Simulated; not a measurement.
# WSe2: As on a W site

What does As on a W site do to the electrons of WSe2 (P-6m2 host)? The defect is relaxed in a supercell and its densities are compared with the perfect crystal's.

Computed with an electronic-structure code (DFT PBE, scalar-relativistic, plane waves, PAW, unless a step's input says otherwise).

## 1. The system as given

The structure is hexagonal, space group P-6m2 (No. 187). The conventional cell has a = 3.318 Å, b = 3.318 Å, c = 16.658 Å, α = 90.00°, β = 90.00°, γ = 120.00°. W (site symmetry -6m2) is surrounded by 6 Se at 2.54 Å. Around Se (site symmetry 3m) lie 3 W at 2.54 Å.

As a file:

```
W Se
1.0
    -6.63588   11.49367    0.00000
     6.63588   11.49367    0.00000
     1.65897    2.87342  -16.65814
W Se
16 32
Direct
  0.50000 0.00000 0.00000
  0.50000 0.25000 0.00000
  0.75000 0.00000 0.00000
  0.00000 0.00000 0.00000
  0.00000 0.25000 0.00000
  0.00000 0.50000 0.00000
  0.00000 0.75000 0.00000
  0.25000 0.00000 0.00000
  0.25000 0.25000 0.00000
  0.25000 0.50000 0.00000
  0.50000 0.50000 0.00000
  0.50000 0.75000 0.00000
  0.75000 0.25000 0.00000
  0.75000 0.50000 0.00000
  0.75000 0.75000 0.00000
  0.25000 0.75000 0.00000
  0.83333 0.10828 0.90021
  0.33333 0.10828 0.90021
  0.33333 0.35828 0.90021
  0.33333 0.60828 0.90021
  0.58333 0.10828 0.90021
  0.58333 0.35828 0.90021
  0.83333 0.35828 0.90021
  0.83333 0.60828 0.90021
  0.83333 0.85828 0.90021
  0.08333 0.10828 0.90021
  0.08333 0.35828 0.90021
  0.08333 0.60828 0.90021
  0.08333 0.85828 0.90021
  0.33333 0.85828 0.90021
  0.58333 0.60828 0.90021
  0.58333 0.85828 0.90021
  0.83333 0.05839 0.09979
  0.33333 0.05839 0.09979
  0.33333 0.30839 0.09979
  0.33333 0.55839 0.09979
  0.58333 0.05839 0.09979
  0.58333 0.30839 0.09979
  0.83333 0.30839 0.09979
  0.83333 0.55839 0.09979
  0.83333 0.80839 0.09979
  0.08333 0.05839 0.09979
  0.08333 0.30839 0.09979
  0.08333 0.55839 0.09979
  0.08333 0.80839 0.09979
  0.33333 0.80839 0.09979
  0.58333 0.55839 0.09979
  0.58333 0.80839 0.09979
```

The runs take a perfect supercell of 48 atoms; the defect goes to fractional position (0.500, 0.000, 0.000).

## 2. The perfect supercell

Contents of input.yaml:

```yaml
crystal:
  lattice:
    - [-6.635875, 11.493672, 1.0e-06]
    - [6.635876, 11.493672, 2.0e-06]
    - [1.658969, 2.873418, -16.658142]
  atoms:
    - { symbol: W, position: [0.5, 0.0, 0.0] }
    - { symbol: W, position: [0.5, 0.25, 0.0] }
    - { symbol: W, position: [0.75, 0.0, 0.0] }
    - { symbol: W, position: [0.0, 0.0, 0.0] }
    - { symbol: W, position: [0.0, 0.25, 0.0] }
    - { symbol: W, position: [0.0, 0.5, 0.0] }
    - { symbol: W, position: [0.0, 0.75, 0.0] }
    - { symbol: W, position: [0.25, 0.0, 0.0] }
    - { symbol: W, position: [0.25, 0.25, 0.0] }
    - { symbol: W, position: [0.25, 0.5, 0.0] }
    - { symbol: W, position: [0.5, 0.5, 0.0] }
    - { symbol: W, position: [0.5, 0.75, 0.0] }
    - { symbol: W, position: [0.75, 0.25, 0.0] }
    - { symbol: W, position: [0.75, 0.5, 0.0] }
    - { symbol: W, position: [0.75, 0.75, 0.0] }
    - { symbol: W, position: [0.25, 0.75, 0.0] }
    - { symbol: Se, position: [0.833333, 0.10828, 0.900214] }
    - { symbol: Se, position: [0.333333, 0.10828, 0.900214] }
    - { symbol: Se, position: [0.333333, 0.35828, 0.900214] }
    - { symbol: Se, position: [0.333333, 0.60828, 0.900214] }
    - { symbol: Se, position: [0.583333, 0.10828, 0.900214] }
    - { symbol: Se, position: [0.583333, 0.35828, 0.900214] }
    - { symbol: Se, position: [0.833333, 0.35828, 0.900214] }
    - { symbol: Se, position: [0.833333, 0.60828, 0.900214] }
    - { symbol: Se, position: [0.833333, 0.85828, 0.900214] }
    - { symbol: Se, position: [0.083333, 0.10828, 0.900214] }
    - { symbol: Se, position: [0.083333, 0.35828, 0.900214] }
    - { symbol: Se, position: [0.083333, 0.60828, 0.900214] }
    - { symbol: Se, position: [0.083333, 0.85828, 0.900214] }
    - { symbol: Se, position: [0.333333, 0.85828, 0.900214] }
    - { symbol: Se, position: [0.583333, 0.60828, 0.900214] }
    - { symbol: Se, position: [0.583333, 0.85828, 0.900214] }
    - { symbol: Se, position: [0.833333, 0.058387, 0.099786] }
    - { symbol: Se, position: [0.333333, 0.058387, 0.099786] }
    - { symbol: Se, position: [0.333333, 0.308387, 0.099786] }
    - { symbol: Se, position: [0.333333, 0.558387, 0.099786] }
    - { symbol: Se, position: [0.583333, 0.058387, 0.099786] }
    - { symbol: Se, position: [0.583333, 0.308387, 0.099786] }
    - { symbol: Se, position: [0.833333, 0.308387, 0.099786] }
    - { symbol: Se, position: [0.833333, 0.558387, 0.099786] }
    - { symbol: Se, position: [0.833333, 0.808387, 0.099786] }
    - { symbol: Se, position: [0.083333, 0.058387, 0.099786] }
    - { symbol: Se, position: [0.083333, 0.308387, 0.099786] }
    - { symbol: Se, position: [0.083333, 0.558387, 0.099786] }
    - { symbol: Se, position: [0.083333, 0.808387, 0.099786] }
    - { symbol: Se, position: [0.333333, 0.808387, 0.099786] }
    - { symbol: Se, position: [0.583333, 0.558387, 0.099786] }
    - { symbol: Se, position: [0.583333, 0.808387, 0.099786] }
basis:
  ecutwfc: 420
  fft_grid_basis: typed
kpoints:
  mp_grid: { grid: [1, 1, 1] }
hamiltonian:
  xc: pbe
  pseudopotentials: { kind: paw }
scf:
  occupations: { method: gaussian, width: 0.05 }
output:
  forces: true
  stress: false
  eigenvalues: true
  bader: false
  write_density: true
  volumetric_format: npy
```

Started as:

```sh
$ dft run input.yaml --threads 8 --pin off --max-ram 16384MiB --backend cpu --events-out ev --progress --plain --runs-dir out
```

Log (excerpt; [...] marks lines left out):

```text
Warning: RAYON_NUM_THREADS=8 ignored (pool sized by the plan → 8); use --threads N
[...]
Pseudopotentials: kind: paw
Pseudopotential: W, paw, valence charge 14, recommended cutoff 420 eV (normal), W.paw
Pseudopotential: Se, paw, valence charge 16, recommended cutoff 420 eV (normal), Se.paw
Functional definition: PBE
[...]
Crystal: 48 atoms, lattice volume = 2541.052 Å³
Basis set: ecut = 420 eV, 49711 PW (Γ), exchange–correlation on 180×180×240 points (8 copies of the dense FFT grid, shifted against one another)
Bands: 442, of which v1, the nominal top of the filled ones, is band 368 counted from 1 (367 counted from 0)
Symmetry: 32 space group operations
[...]
SCF iter   8: F=-341195.282671 eV  HF=-341195.282671 eV  |F-HF|=2.42e-8  |Δ(HF+E_count)|=   1.96e-7  Δρ=6.20e-7  dr2=9.41e-9  ethr=1.36e-11  ⟨swp⟩=12.0  Hψ=2197  notcnv=0
[...]
SCF converged after 8 iterations
Free energy (F): -341195.282671 eV
[...]
E sigma→0 (E₀):  -341195.282671 eV
Fermi energy:    2.563874 eV
[...]
--- Forces (eV/Å), atoms counted from 1 ---
  atom   1  W      0.00006075    -0.00003507    -0.00000000
  atom   2  W      0.00006075    -0.00003507    -0.00000000
  atom   3  W      0.00006075    -0.00003507    -0.00000000
  atom   4  W      0.00006075    -0.00003507    -0.00000000
  atom   5  W      0.00006075    -0.00003507    -0.00000000
  atom   6  W      0.00006075    -0.00003507    -0.00000000
  atom   7  W      0.00006075    -0.00003507    -0.00000000
  atom   8  W      0.00006075    -0.00003507    -0.00000000
[...]
--- Band table (eV) ---
[...]
```

It took 13 s on 8 threads of Arm Neoverse V2, shared host; peak memory 3.3 GiB.

## 3. Relaxing the defect cell

Atoms within 3.2 Å of the site are nudged at random by about 0.03 Å, and the nearest get small starting moments, so that symmetry and spin can break.

input.yaml: that of step 2 with these lines changed.

```diff
@@ -6,3 +6,3 @@
   atoms:
-    - { symbol: W, position: [0.5, 0.0, 0.0] }
+    - { symbol: As, position: [0.5017232452, -0.0013113185, 0.0012506399], spin: 0.5 }
     - { symbol: W, position: [0.5, 0.25, 0.0] }
@@ -23,6 +23,6 @@
     - { symbol: Se, position: [0.833333, 0.10828, 0.900214] }
-    - { symbol: Se, position: [0.333333, 0.10828, 0.900214] }
+    - { symbol: Se, position: [0.3374060516, 0.1092113095, 0.8987656795], spin: 0.5 }
     - { symbol: Se, position: [0.333333, 0.35828, 0.900214] }
     - { symbol: Se, position: [0.333333, 0.60828, 0.900214] }
-    - { symbol: Se, position: [0.583333, 0.10828, 0.900214] }
+    - { symbol: Se, position: [0.5789307344, 0.1117137388, 0.8999319557], spin: 0.5 }
     - { symbol: Se, position: [0.583333, 0.35828, 0.900214] }
@@ -37,8 +37,8 @@
     - { symbol: Se, position: [0.583333, 0.60828, 0.900214] }
-    - { symbol: Se, position: [0.583333, 0.85828, 0.900214] }
+    - { symbol: Se, position: [0.5827608932, 0.858661458, 0.9012208915], spin: 0.5 }
     - { symbol: Se, position: [0.833333, 0.058387, 0.099786] }
-    - { symbol: Se, position: [0.333333, 0.058387, 0.099786] }
+    - { symbol: Se, position: [0.3325953314, 0.0563313809, 0.0987422384], spin: 0.5 }
     - { symbol: Se, position: [0.333333, 0.308387, 0.099786] }
     - { symbol: Se, position: [0.333333, 0.558387, 0.099786] }
-    - { symbol: Se, position: [0.583333, 0.058387, 0.099786] }
+    - { symbol: Se, position: [0.5837726271, 0.053497474, 0.1017094887], spin: 0.5 }
     - { symbol: Se, position: [0.583333, 0.308387, 0.099786] }
@@ -53,3 +53,5 @@
     - { symbol: Se, position: [0.583333, 0.558387, 0.099786] }
-    - { symbol: Se, position: [0.583333, 0.808387, 0.099786] }
+    - { symbol: Se, position: [0.5840533776, 0.8060368377, 0.0979218603], spin: 0.5 }
+magnetization:
+  spin_polarized: true
 basis:
@@ -67,5 +69,10 @@
   stress: false
-  eigenvalues: true
+  eigenvalues: false
   bader: false
-  write_density: true
+  write_density: false
   volumetric_format: npy
+  populations: true
+relax:
+  adjacent_minimum: "off"
+  max_steps: 30
+  f_tol: 0.05
```

Started as:

```sh
$ dft run input.yaml --threads 8 --pin off --max-ram 16384MiB --backend cpu --events-out ev --progress --plain --runs-dir out
```

Log:

```text
settings of this run that can trade accuracy for cost: output.eigenvalues: false. Do not mix this run's numbers with those of runs without the same settings; the input reference describes each key
Warning: RAYON_NUM_THREADS=8 ignored (pool sized by the plan → 8); use --threads N
Engine: dft, aarch64-unknown-linux-gnu
Pseudopotentials: kind: paw
Pseudopotential: As, paw, valence charge 15, recommended cutoff 420 eV (normal), As.paw
Pseudopotential: W, paw, valence charge 14, recommended cutoff 420 eV (normal), W.paw
Pseudopotential: Se, paw, valence charge 16, recommended cutoff 420 eV (normal), Se.paw
Functional definition: PBE
  parameter kappa = 0.804
  parameter beta = 0.06672455060314922
  exchange = pbe_x(kappa = kappa, mu = beta*pi^2/3)
  correlation = pbe_c(beta = beta)
Crystal: 48 atoms, lattice volume = 2541.052 Å³
Basis set: ecut = 420 eV, 49711 PW (Γ), exchange–correlation on 180×180×240 points (8 copies of the dense FFT grid, shifted against one another)
Bands: 445, of which v1, the nominal top of the filled ones, is band 369 counted from 1 (368 counted from 0)
Symmetry: 1 space group operations
Space group: P1 (ITA 1), of the structure as read, at distance tolerance 1.4e-4 Å
Magnetic group: BNS 1.1 (UNI 1), of the structure as read, at distance tolerance 1.4e-4 Å
k-points: 1
Non-local potential: As, projectors of the file, l = 0: 2, l = 1: 2, l = 2: 3, l = 3: 1
Non-local potential: W, projectors of the file, l = 0: 3, l = 1: 2, l = 2: 2, l = 3: 1
Non-local potential: Se, projectors of the file, l = 0: 2, l = 1: 2, l = 2: 3, l = 3: 1
PAW form: soft (Blöchl's): semilocal exchange-correlation on the pseudo side does not see the compensation charge
PAW one-centre angular grid: As, 590 points (default); XC on 64 Gauss nodes
PAW one-centre angular grid: W, 590 points (default); XC on 64 Gauss nodes
PAW one-centre angular grid: Se, 590 points (default); XC on 64 Gauss nodes
Initial density: superposition of atomic densities (neutral atoms: chi_scale 0, normalization atom)
Starting moments: Σ|m| = 3.5 μB on 7 of 48 sites
Initial wavefunctions: pseudopotential atomic-orbital guess
Functional: x = pbe(κ = 0.804, μ = 0.2195149727645171), c = pbe(β = 0.06672455060314922)
iter 1 solved again at ethr=2.57e-3 eV; its pass at ethr=3.10e-3 eV (dr2=1.89e1 eV) is discarded
SCF iter   1: F=—  HF=-335662.828361 eV  |F-HF|=—  |Δ(HF+E_count)|=         —  Δρ=1.05e-2 (↑1.05e-2 ↓1.03e-2)  dr2=1.90e1  dr2_m=1.51e-1  M=1.000 μB ∫|m|=1.370 μB  β_m=0.30  ethr=2.57e-3  ⟨swp⟩=2.5  Hψ=4601  notcnv=0
Mixer restart at iter 1: flushing history
preconditioner: auto → LDOS  [metal: Δε(μ)=0.012 eV  Ē_g=8.912 eV  σ=0.050 eV  W_gap=0.13  n_scr=468 (ndim 8)  ℏωp=12.5 eV  f_vac=0.594  D(μ)=22.35/eV (n_scr^D=90)]
spin=Collinear: LDOS preconditioning applied to the charge; magnetization (m = ρ↑ − ρ↓) channel mixes plain (no charge-response kernel on spin).
SCF iter   2: F=—  HF=-335660.586055 eV  |F-HF|=—  |Δ(HF+E_count)|=    2.24e0  Δρ=7.12e-3 (↑7.12e-3 ↓6.81e-3)  dr2=5.34e0  dr2_m=8.70e-2  M=1.000 μB ∫|m|=1.273 μB  β_m=0.44  ethr=2.57e-3  ⟨swp⟩=4.0  Hψ=2295  notcnv=0  defer=4
SCF iter   3: F=—  HF=-335661.060746 eV  |F-HF|=—  |Δ(HF+E_count)|=   4.75e-1  Δρ=3.25e-3 (↑3.25e-3 ↓2.82e-3)  dr2=1.75e0  dr2_m=2.28e-2  M=0.998 μB ∫|m|=1.151 μB  β_m=0.46  ethr=7.25e-4  ⟨swp⟩=3.0  Hψ=1138  notcnv=0  defer=140
SCF iter   4: F=—  HF=-335661.099262 eV  |F-HF|=—  |Δ(HF+E_count)|=   3.85e-2  Δρ=2.08e-3 (↑2.08e-3 ↓1.75e-3)  dr2=7.69e-1  dr2_m=9.92e-3  M=0.998 μB ∫|m|=1.119 μB  β_m=0.45  ethr=2.37e-4  ⟨swp⟩=3.0  Hψ=1187  notcnv=0  defer=140
SCF iter   5: F=—  HF=-335661.075176 eV  |F-HF|=—  |Δ(HF+E_count)|=   2.41e-2  Δρ=1.06e-3 (↑1.06e-3 ↓8.58e-4)  dr2=2.08e-1  dr2_m=3.58e-3  M=0.999 μB ∫|m|=1.109 μB  β_m=0.47  ethr=1.04e-4  ⟨swp⟩=2.0  Hψ=1170  notcnv=0  defer=139
SCF iter   6: F=—  HF=-335661.082627 eV  |F-HF|=—  |Δ(HF+E_count)|=         —  Δρ=7.06e-4 (↑7.06e-4 ↓5.92e-4)  dr2=1.15e-1  dr2_m=1.82e-3  M=0.999 μB ∫|m|=1.122 μB  β_m=0.47  ethr=2.83e-5  ⟨swp⟩=2.0  Hψ=1112  notcnv=0  defer=139
[... 119 lines left out ...]
    - { symbol: Se, position: [0.334762906037432, 0.355459992827561, 0.9009327177210232] }
    - { symbol: Se, position: [0.3330509683599361, 0.6083070104676962, 0.8988667029219084] }
    - { symbol: Se, position: [0.5879864113905977, 0.1129547843807768, 0.9013208489325578] }
    - { symbol: Se, position: [0.584819363641849, 0.36211311409675895, 0.8974351258788809] }
    - { symbol: Se, position: [0.8332827555889023, 0.3585321783909018, 0.8990908837576995] }
    - { symbol: Se, position: [0.8351416431839624, 0.6063698920050721, 0.8987116427601299] }
    - { symbol: Se, position: [0.8343164912309059, 0.857821505031467, 0.8990482764930109] }
    - { symbol: Se, position: [0.07928575343937688, 0.10982314189063364, 0.8980622527463421] }
    - { symbol: Se, position: [0.07834400878773257, 0.3623544142088839, 0.897388221352897] }
    - { symbol: Se, position: [0.08430622593566706, 0.6079878846134992, 0.8992021028030218] }
    - { symbol: Se, position: [0.08414745008734653, 0.8574870123507248, 0.8994747625311842] }
    - { symbol: Se, position: [0.33410549014964414, 0.8583511236747619, 0.9001006393284012] }
    - { symbol: Se, position: [0.5843287747264004, 0.6051356235756059, 0.898060712997263] }
    - { symbol: Se, position: [0.5870601995386532, 0.8499940939360238, 0.9017371481656766] }
    - { symbol: Se, position: [0.83533861079129, 0.0583829524661937, 0.10116615198921351] }
    - { symbol: Se, position: [0.3214269454693947, 0.06447076183796745, 0.09909151463107517] }
    - { symbol: Se, position: [0.3347283029688066, 0.306010835331696, 0.09890028635724234] }
    - { symbol: Se, position: [0.3330325576943449, 0.5577500985668924, 0.10097462828899627] }
    - { symbol: Se, position: [0.5881691756667761, 0.06373018499305819, 0.09897659677613847] }
    - { symbol: Se, position: [0.5848124798147863, 0.31086075210583114, 0.10246511698526634] }
    - { symbol: Se, position: [0.8333002135744803, 0.3080816906768676, 0.10081562170445088] }
    - { symbol: Se, position: [0.8352235907306909, 0.5556541031587166, 0.10121969523788595] }
    - { symbol: Se, position: [0.83443167782477, 0.8073091697845499, 0.10089279797099139] }
    - { symbol: Se, position: [0.07924105924860422, 0.058892825201021536, 0.10183800867419412] }
    - { symbol: Se, position: [0.07833715987284345, 0.3110879289966031, 0.10249848492085234] }
    - { symbol: Se, position: [0.08435185174638932, 0.5575962300935394, 0.10063366049363977] }
    - { symbol: Se, position: [0.08415379616654883, 0.8072502829658904, 0.10038029908569523] }
    - { symbol: Se, position: [0.3340498478276404, 0.8084047407310246, 0.09980274200110655] }
    - { symbol: Se, position: [0.5843290762669423, 0.5541287500409422, 0.10186710039267337] }
    - { symbol: Se, position: [0.5872722246828856, 0.8003878000968282, 0.0986320595826031] }
--- Löwdin populations: 48 sites ---
  site symbol       q [e]    m [muB]
     0     As     14.6110    -0.0134
     1      W     13.5685     0.2167
     2      W     13.5948     0.0248
     3      W     13.6226     0.0134
     4      W     13.6176    -0.0099
     5      W     13.6251     0.0046
     6      W     13.6013     0.0008
     7      W     13.5623     0.2372
     8      W     13.5530     0.2979
     9      W     13.5961     0.0114
    10      W     13.6289    -0.0113
    11      W     13.5878     0.0937
    12      W     13.6125     0.0099
    13      W     13.6081     0.0301
    14      W     13.6044    -0.0316
    15      W     13.5989     0.0036
    16     Se     16.0803     0.0016
    17     Se     16.1570    -0.0093
    18     Se     16.1100    -0.0017
    19     Se     16.0982     0.0030
    20     Se     16.1366     0.0039
    21     Se     16.0740    -0.0006
    22     Se     16.0856    -0.0023
    23     Se     16.0837    -0.0019
    24     Se     16.0945     0.0040
    25     Se     16.0723     0.0048
    26     Se     16.0703     0.0034
    27     Se     16.0973     0.0057
    28     Se     16.0977     0.0069
    29     Se     16.1027     0.0002
    30     Se     16.0795    -0.0030
    31     Se     16.1216     0.0329
    32     Se     16.0806     0.0016
    33     Se     16.1553    -0.0091
    34     Se     16.1103    -0.0017
    35     Se     16.0981     0.0030
    36     Se     16.1353     0.0021
    37     Se     16.0746    -0.0006
    38     Se     16.0855    -0.0023
    39     Se     16.0841    -0.0020
    40     Se     16.0947     0.0040
    41     Se     16.0727     0.0047
    42     Se     16.0709     0.0034
    43     Se     16.0971     0.0058
    44     Se     16.0975     0.0070
    45     Se     16.1030     0.0003
    46     Se     16.0800    -0.0030
    47     Se     16.1212     0.0287
  spilling = 0.004457 (of n_electrons = 737.000000)
settings of this run that can trade accuracy for cost: output.eigenvalues: false. Do not mix this run's numbers with those of runs without the same settings; the input reference describes each key
```

It took 5.8 min on 8 threads of Arm Neoverse V2, shared host; peak memory 5.7 GiB.

```tsv
step	energy from step 1 (eV)	largest force component (eV/Å)
1	0.000	1.105
2	-0.604	0.471
3	-0.670	0.219
4	-0.653	0.388
5	-0.686	0.061
6	-0.687	0.045
```

[end of part 1 of 3]
